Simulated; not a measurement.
# Al2O3: energy over the lattice constants a and c, part 2 of 2

Aim: map the energy of Al₂O₃ (R-3, No. 148; 10 atoms in the cell) over two coordinates, and find its wells, ridges and stiffness.

DFT PBE, scalar-relativistic, plane waves, PAW. Earlier steps stand in the parts before.

**9. Point (4.946 Å, 11.94 Å)**

File input.yaml:

```yaml
crystal:
  lattice:
    - [2.4729, 1.4277294807, 3.9806666667]
    - [-2.4729, 1.4277294807, 3.9806666667]
    - [0.0, -2.8554589613, 3.9806666667]
  atoms:
    - { symbol: Al, position: [0.0, 0.0, 0.0] }
    - { symbol: Al, position: [0.5, 0.5, 0.5] }
    - { symbol: Al, position: [0.6930720587, 0.6930720587, 0.6930720587] }
    - { symbol: Al, position: [0.3069279413, 0.3069279413, 0.3069279413] }
    - { symbol: O, position: [0.3962553302, 0.1076563051, 0.7204101165] }
    - { symbol: O, position: [0.8923436949, 0.2795898835, 0.6037446698] }
    - { symbol: O, position: [0.2795898835, 0.6037446698, 0.8923436949] }
    - { symbol: O, position: [0.7204101165, 0.3962553302, 0.1076563051] }
    - { symbol: O, position: [0.1076563051, 0.7204101165, 0.3962553302] }
    - { symbol: O, position: [0.6037446698, 0.8923436949, 0.2795898835] }
basis:
  ecutwfc: 520.0
kpoints:
  mp_grid: { grid: [6, 6, 6] }
hamiltonian:
  xc: pbe
  pseudopotentials: { kind: paw, paw: { folder: soft_1 } }
scf:
  occupations: { method: gaussian, width: 0.05 }
output:
  forces: true
  stress: true
  eigenvalues: true
  write_density: true
  write_potential: true
  elf: true
  volumetric_format: npy
```

Started as:

```sh
dft run input.yaml --threads 2 --pin off --max-ram 4096MiB --backend cpu --events-out ev --progress --plain --runs-dir out
```

Standard output:

```text
Warning: RAYON_NUM_THREADS=2 ignored (pool sized by the plan → 2); use --threads N
Engine: dft, aarch64-unknown-linux-gnu
Pseudopotentials: kind: paw
Pseudopotential: Al, paw, valence charge 3, recommended cutoff 420 eV (normal), <dir>
Pseudopotential: O, paw, valence charge 6, recommended cutoff 420 eV (normal), <dir>
Functional definition: PBE
  parameter kappa = 0.804
  parameter beta = 0.06672455060314922
  exchange = pbe_x(kappa = kappa, mu = beta*pi^2/3)
  correlation = pbe_c(beta = beta)
Crystal: 10 atoms, lattice volume = 84.326 Å³
Basis set: ecut = 520 eV, 2253 PW (Γ), exchange–correlation on 80×80×80 points (8 copies of the dense FFT grid, shifted against one another)
Bands: 34, of which v1, the nominal top of the filled ones, is band 24 counted from 1 (23 counted from 0)
Symmetry: 6 space group operations
Space group: R-3 (ITA 148), of the structure as read, at distance tolerance 4.4e-5 Å
k-points: 40 of 216
Non-local potential: Al, projectors of the file, l = 0: 2, l = 1: 2, l = 2: 1
Non-local potential: O, projectors of the file, l = 0: 2, l = 1: 2, l = 2: 1
PAW form: soft (Blöchl's): semilocal exchange-correlation on the pseudo side does not see the compensation charge
PAW one-centre angular grid: Al, 110 points (default); XC on 64 Gauss nodes
PAW one-centre angular grid: O, 110 points (default); XC on 64 Gauss nodes
Initial density: superposition of atomic densities (chi_scale 0.1, normalization cell, long waves kept (reshape's long-wave potential 0.00 eV rms))
Initial wavefunctions: pseudopotential atomic-orbital guess
Functional: x = pbe(κ = 0.804, μ = 0.2195149727645171), c = pbe(β = 0.06672455060314922)
SCF iter   1: F=—  HF=-5571.355907 eV  |F-HF|=—  |Δ(HF+E_count)|=         —  Δρ=1.36e-1  dr2=1.48e1  ethr=3.10e-3  ⟨swp⟩=7.2  Hψ=6881  notcnv=0  defer=13
preconditioner: auto → none  [insulator: Δε(μ)=6.720 eV  Ē_g=18.588 eV  σ=0.050 eV  W_gap=1.00  n_scr=14 (ndim 8)  ℏωp=28.0 eV  f_vac=0.000  D(μ)=0.00/eV (n_scr^D=0)  ε∞_Penn≈3.3]
SCF iter   2: F=—  HF=-5567.558510 eV  |F-HF|=—  |Δ(HF+E_count)|=    3.80e0  Δρ=6.75e-2  dr2=1.57e0  ethr=3.10e-3  ⟨swp⟩=3.9  Hψ=3633  notcnv=0  defer=152
SCF iter   3: F=—  HF=-5567.132822 eV  |F-HF|=—  |Δ(HF+E_count)|=   4.26e-1  Δρ=2.10e-2  dr2=1.64e-1  ethr=3.10e-3  ⟨swp⟩=2.3  Hψ=2475  notcnv=0  defer=155
SCF iter   4: F=—  HF=-5567.144794 eV  |F-HF|=—  |Δ(HF+E_count)|=   1.20e-2  Δρ=2.18e-3  dr2=3.97e-3  ethr=3.41e-4  ⟨swp⟩=2.8  Hψ=1923  notcnv=0  defer=155
SCF iter   5: F=—  HF=-5567.144732 eV  |F-HF|=—  |Δ(HF+E_count)|=   6.26e-5  Δρ=4.39e-4  dr2=5.39e-5  ethr=8.27e-6  ⟨swp⟩=2.0  Hψ=1919  notcnv=0  defer=155
SCF iter   6: F=—  HF=-5567.144793 eV  |F-HF|=—  |Δ(HF+E_count)|=   6.11e-5  Δρ=9.21e-5  dr2=3.84e-6  ethr=1.12e-7  ⟨swp⟩=2.0  Hψ=2299  notcnv=0  defer=155
SCF iter   7: F=—  HF=-5567.144793 eV  |F-HF|=—  |Δ(HF+E_count)|=   2.01e-7  Δρ=1.37e-5  dr2=1.00e-7  ethr=8.01e-9  ⟨swp⟩=2.0  Hψ=1921  notcnv=0  defer=155
SCF iter   8: F=-5567.144793 eV  HF=-5567.144793 eV  |F-HF|=2.28e-9  |Δ(HF+E_count)|=   2.35e-8  Δρ=2.85e-6  dr2=6.08e-9  ethr=2.08e-10  ⟨swp⟩=17.3  Hψ=10837  notcnv=0
SCF 1 converged in 8 iterations: F = -5567.144793 eV  dr2 = 6.08e-9
SCF converged after 8 iterations
Free energy (F): -5567.144793 eV
Harris-Foulkes:  -5567.144793 eV  (|F-HF|=2.28e-9)
Internal energy: -5567.144793 eV  (E = F + TS)
E sigma→0 (E₀):  -5567.144793 eV
Fermi energy:    11.035892 eV
--- Per-component energies (eV) ---
  E_band       = 65.223277
  E_kinetic    = 1150.769763
  E_local      = -2046.003700  (includes V_loc(G=0)·N_el)
  E_nonlocal   = 354.175616
  E_hartree    = 785.852107
  E_xc         = -594.644340
  E_vxc        = -684.192087  (∫ρ·V_xc dr)
  E_paw        = -2859.987042  (= ΣΔE_a)
  E_vpaw       = -281.230056  (= ΣTr[D̂ρ^β])
  E_aug_tail   = 0.001324  (compensation charges beyond the density's cutoff)
  E_ewald      = -2357.308520
  E_smearing   = -0.000000  (= −TS)
  E_closure    = 0.000000  (closes the sum)
  Σ components = -5567.144793   (vs F -5567.144793, Δ=0.00e0)
--- Forces (eV/Å), atoms counted from 1 ---
  atom   1  Al    -0.00000000     0.00000000     0.00000000
  atom   2  Al     0.00000000     0.00000000    -0.00000000
  atom   3  Al     0.00000000     0.00000000     2.23870057
  atom   4  Al    -0.00000000    -0.00000000    -2.23870057
  atom   5  O     -0.14548538    -0.01024828     0.99180365
  atom   6  O     -0.06386743    -0.13111818    -0.99180365
  atom   7  O     -0.08161796     0.12086990    -0.99180365
  atom   8  O      0.08161796    -0.12086990     0.99180365
  atom   9  O      0.06386743     0.13111818     0.99180365
  atom  10  O      0.14548538     0.01024828    -0.99180365
  max |Σ_I F_I| component: 2.22e-16 eV/Å
--- Stress (GPa, compression-positive) ---
        1.488832      -0.000003       0.000000
        0.000003       1.488832       0.000000
        0.000000       0.000000      57.281138
  P = ⅓ Tr σ = 20.0863 GPa (200.863 kbar)
--- Band table (eV; the first three rows and the last of 40) ---
  k-point 0: bands = ["-11.8006", "-8.9828", "-8.9828", "-8.9366", "-8.9366", "-8.6256", "1.1183", "1.8103", "2.3335", "2.3335", "2.7349", "2.9233", "2.9233", "4.7628", "4.8861", "5.9401", "5.9401", "7.0405", "7.0405", "7.1711", "7.1711", "7.5245", "7.5245", "8.3842", "13.6876", "16.2098", "18.1223", "19.1847", "20.2802", "20.5359", "20.8906", "20.8906", "21.1098", "21.1098"]
  k-point 1: bands = ["-11.6649", "-9.3416", "-9.1432", "-8.8676", "-8.7713", "-8.5738", "1.1314", "1.6898", "2.1725", "2.4921", "2.7966", "3.1850", "3.3922", "5.0002", "5.3095", "5.5541", "5.7762", "6.6316", "6.6389", "7.0111", "7.1585", "7.4703", "7.6920", "8.3313", "14.2901", "16.5789", "17.9063", "18.7824", "19.5277", "19.8312", "20.4751", "20.8308", "21.2956", "21.7597"]
  k-point 2: bands = ["-11.2833", "-9.9352", "-9.2737", "-8.9000", "-8.6499", "-8.5109", "1.1642", "1.4693", "2.3391", "2.7598", "2.9653", "3.8581", "4.2282", "4.8664", "5.0217", "5.4153", "5.9763", "6.0334", "6.1634", "6.8196", "7.0827", "7.3432", "7.6823", "8.1832", "15.5089", "16.9242", "17.8807", "18.0307", "18.4741", "19.3767", "19.8986", "20.4109", "20.6636", "21.8921"]
  k-point 39: bands = ["-11.1470", "-9.6950", "-9.1201", "-9.1201", "-8.8496", "-8.8496", "1.0705", "2.1107", "3.1079", "3.1079", "3.2445", "3.2445", "4.2225", "4.9320", "5.2403", "6.0059", "6.0059", "6.0676", "6.3602", "6.3602", "6.4203", "6.4203", "7.4020", "7.4020", "15.5881", "15.9928", "18.0289", "19.2760", "19.7576", "20.6591", "20.7863", "20.7863", "20.8421", "20.8421"]
```

Wall time 13 s (2 threads of Arm Neoverse N1, shared host); peak memory 0.42 GiB.

Axes a, b and c in the maps are those of this run's conventional cell (a, b, c = 4.946, 4.946, 11.942 Å).

Density in a lattice plane of the grid's cell (edges 4.95 and 11.94 Å, at 0.000 of the third edge), which holds Al and O.

Values in e/Å³, 12 rows by 6 columns:
```
0.11 0.71 7.53 0.71 0.07 0.13
0.03 0.07 0.19 0.16 0.19 0.06
0.08 0.13 0.07 1.03 7.58 0.60
0.06 0.34 0.52 0.29 0.52 0.22
0.26 1.50 7.53 0.37 0.07 0.22
0.05 0.19 0.19 0.07 0.19 0.19
0.26 0.22 0.07 0.37 7.53 1.50
0.06 0.22 0.52 0.29 0.52 0.34
0.08 0.60 7.58 1.03 0.07 0.13
0.03 0.06 0.19 0.16 0.19 0.07
0.11 0.13 0.07 0.71 7.53 0.71
0.04 0.24 0.52 0.29 0.52 0.24
```
Columns run along the first of these edges and rows up along the second, over one cell in 6 and 12 even steps from the bottom left corner. Atoms in the plane (fractional): Al at (0.00, 0.00), Al at (0.00, 0.50), Al at (1.00, 0.69), Al at (0.00, 0.31), O at (0.65, 0.74), O at (0.30, 0.59), O at (0.70, 0.41), O at (0.35, 0.26).

ELF in the same plane.

Ten even steps from '0' (0.01) to '9' (0.85):
```
0598870000
0498870000
0037610000
0000059961
0000186795
1011069981
0499713200
2693860002
0599940000
1024202420
0000049995
2200068396
0002317994
1189960110
0597681000
0169950000
0000016730
0000078894
0000078895
2036515630
```
Columns run along the first of these edges and rows up along the second, over one cell in 10 and 20 even steps from the bottom left corner. Atoms in the plane (fractional): Al at (0.00, 0.00), Al at (0.00, 0.50), Al at (1.00, 0.69), Al at (0.00, 0.31), O at (0.65, 0.74), O at (0.30, 0.59), O at (0.70, 0.41), O at (0.35, 0.26).

Both are smooth fields of the valence electrons: close to the nuclei they are not physical.

The highest ELF values outside the cores: 0.87 on the O–Al line, 0.7 Å from O; 0.85 in the shell around O, 0.6 Å from O.

On the map this point reads 189 meV/atom.

**10. The run at (4.849 Å, 14.66 Å)**

input.yaml: that of step 9 with these lines changed.

```diff
@@ -2,5 +2,5 @@
   lattice:
-    - [2.4729, 1.4277294807, 3.9806666667]
-    - [-2.4729, 1.4277294807, 3.9806666667]
-    - [0.0, -2.8554589613, 3.9806666667]
+    - [2.4243972432, 1.399726401, 4.8853666667]
+    - [-2.4243972432, 1.399726401, 4.8853666667]
+    - [0.0, -2.7994528019, 4.8853666667]
   atoms:
@@ -29,5 +29 @@
   eigenvalues: true
-  write_density: true
-  write_potential: true
-  elf: true
-  volumetric_format: npy
```

Started as:

```sh
dft run input.yaml --threads 2 --pin off --max-ram 4096MiB --backend cpu --events-out ev --progress --plain --runs-dir out
```

Standard output (excerpt; [...] marks lines left out):

```text
Warning: RAYON_NUM_THREADS=2 ignored (pool sized by the plan → 2); use --threads N
[...]
[... 4 set-up lines as earlier in the session ...]
[...]
Crystal: 10 atoms, lattice volume = 99.471 Å³
Basis set: ecut = 520 eV, 2683 PW (Γ), exchange–correlation on 90×90×90 points (8 copies of the dense FFT grid, shifted against one another)
Bands: 34, of which v1, the nominal top of the filled ones, is band 24 counted from 1 (23 counted from 0)
[... 1 set-up line as earlier in the session ...]
Space group: R-3 (ITA 148), of the structure as read, at distance tolerance 4.6e-5 Å
k-points: 40 of 216
[...]
SCF iter   1: F=—  HF=-5571.727859 eV  |F-HF|=—  |Δ(HF+E_count)|=         —  Δρ=1.12e-1  dr2=1.29e1  ethr=3.10e-3  ⟨swp⟩=7.3  Hψ=6811  notcnv=0  defer=9
[...]
SCF iter   8: F=-5568.348937 eV  HF=-5568.348937 eV  |F-HF|=6.48e-9  |Δ(HF+E_count)|=   1.80e-7  Δρ=2.58e-6  dr2=6.03e-9  ethr=2.08e-10  ⟨swp⟩=12.7  Hψ=7417  notcnv=0
[...]
SCF converged after 8 iterations
Free energy (F): -5568.348937 eV
[...]
E sigma→0 (E₀):  -5568.348937 eV
Fermi energy:    8.131617 eV
[...]
--- Forces (eV/Å), atoms counted from 1 ---
  atom   1  Al     0.00000000     0.00000000    -0.00000000
  atom   2  Al     0.00000000     0.00000000     0.00000000
  atom   3  Al     0.00000000    -0.00000000    -0.37801334
  atom   4  Al    -0.00000000     0.00000000     0.37801334
  atom   5  O      0.17983883    -0.04971938    -0.77401802
  atom   6  O      0.13297767     0.13088531     0.77401802
  atom   7  O      0.04686117    -0.18060469     0.77401802
  atom   8  O     -0.04686117     0.18060469    -0.77401802
[...]
--- Stress (GPa, compression-positive) ---
       -4.539032      -0.000004      -0.000000
        0.000004      -4.539032      -0.000000
       -0.000000      -0.000000     -28.244799
  P = ⅓ Tr σ = -12.4410 GPa (-124.410 kbar)
--- Band table (eV; the first three rows and the last of 40) ---
[...]
```

Run time: 10 s. Hardware: 2 threads of Arm Neoverse N1, shared host; peak memory 0.47 GiB.

On the map this point reads 69 meV/atom.

**11. All points together**

49 points were computed. Energies in meV/atom, from the relaxed crystal:

| lattice constant c (Å) ↓, lattice constant a (and b) (Å) → | 4.703 | 4.752 | 4.800 | 4.849 | 4.897 | 4.946 | 4.994 |
| --- | --- | --- | --- | --- | --- | --- | --- |
| 15.20 | 155 | 145 | 142 | 146 | 157 | 173 | 194 |
| 14.66 | 83 | 71 | 66 | 69 | 77 | 92 | 112 |
| 14.11 | 40 | 25 | 18 | 18 | 25 | 37 | 56 |
| 13.57 | 33 | 14 | 4 | 0 | 3 | 13 | 29 |
| 13.03 | 68 | 44 | 28 | 20 | 20 | 25 | 38 |
| 12.48 | 152 | 121 | 100 | 86 | 80 | 81 | 89 |
| 11.94 | 294 | 256 | 227 | 207 | 194 | 189 | 191 |

The band gap on the k-mesh (eV) at each point:

```csv
"lattice constant c (Å) ↓, lattice constant a (and b) (Å) →",4.703,4.752,4.800,4.849,4.897,4.946,4.994
15.20,4.31,4.20,4.08,3.96,3.83,3.69,3.55
14.66,5.03,4.88,4.73,4.57,4.41,4.25,4.08
14.11,5.71,5.53,5.34,5.15,4.96,4.76,4.56
13.57,6.34,6.12,5.90,5.67,5.42,5.13,4.85
13.03,6.85,6.52,6.20,5.88,5.57,5.26,4.96
12.48,6.97,6.62,6.28,5.95,5.63,5.31,5.01
11.94,6.99,6.63,6.29,5.95,5.62,5.30,4.99
```

**12. Summary of results**

This closing draws on all 2 parts.

| quantity | value |
| --- | --- |
| lowest point | (4.849 Å, 13.57 Å), 0 meV/atom |
| highest computed point | (4.703 Å, 11.94 Å), 294 meV/atom above the lowest |
| band gap on the k-mesh (eV) | 3.55 at (4.994 Å, 15.20 Å) to 6.99 at (4.703 Å, 11.94 Å); 5.67 at the lowest point |
| time for all points | 9 min on 2 threads, shared host |

**Reading.** The lowest computed point is at (4.849 Å, 13.57 Å), which is the relaxed crystal itself. The grid shows no well of another kind. The highest computed point, (4.703 Å, 11.94 Å), lies 294 meV/atom above the lowest. Round the minimum the valley is somewhat tilted: raising lattice constant a (and b) shifts the best value of lattice constant c downwards (coupling k₁₂/√(k₁₁k₂₂) about 0.2). A rigid map gives upper bounds: relaxing the other coordinates can only lower a point.

These are semilocal Kohn-Sham gaps, which aren't the measured quantity. Such gaps usually fall short of the measured ones.
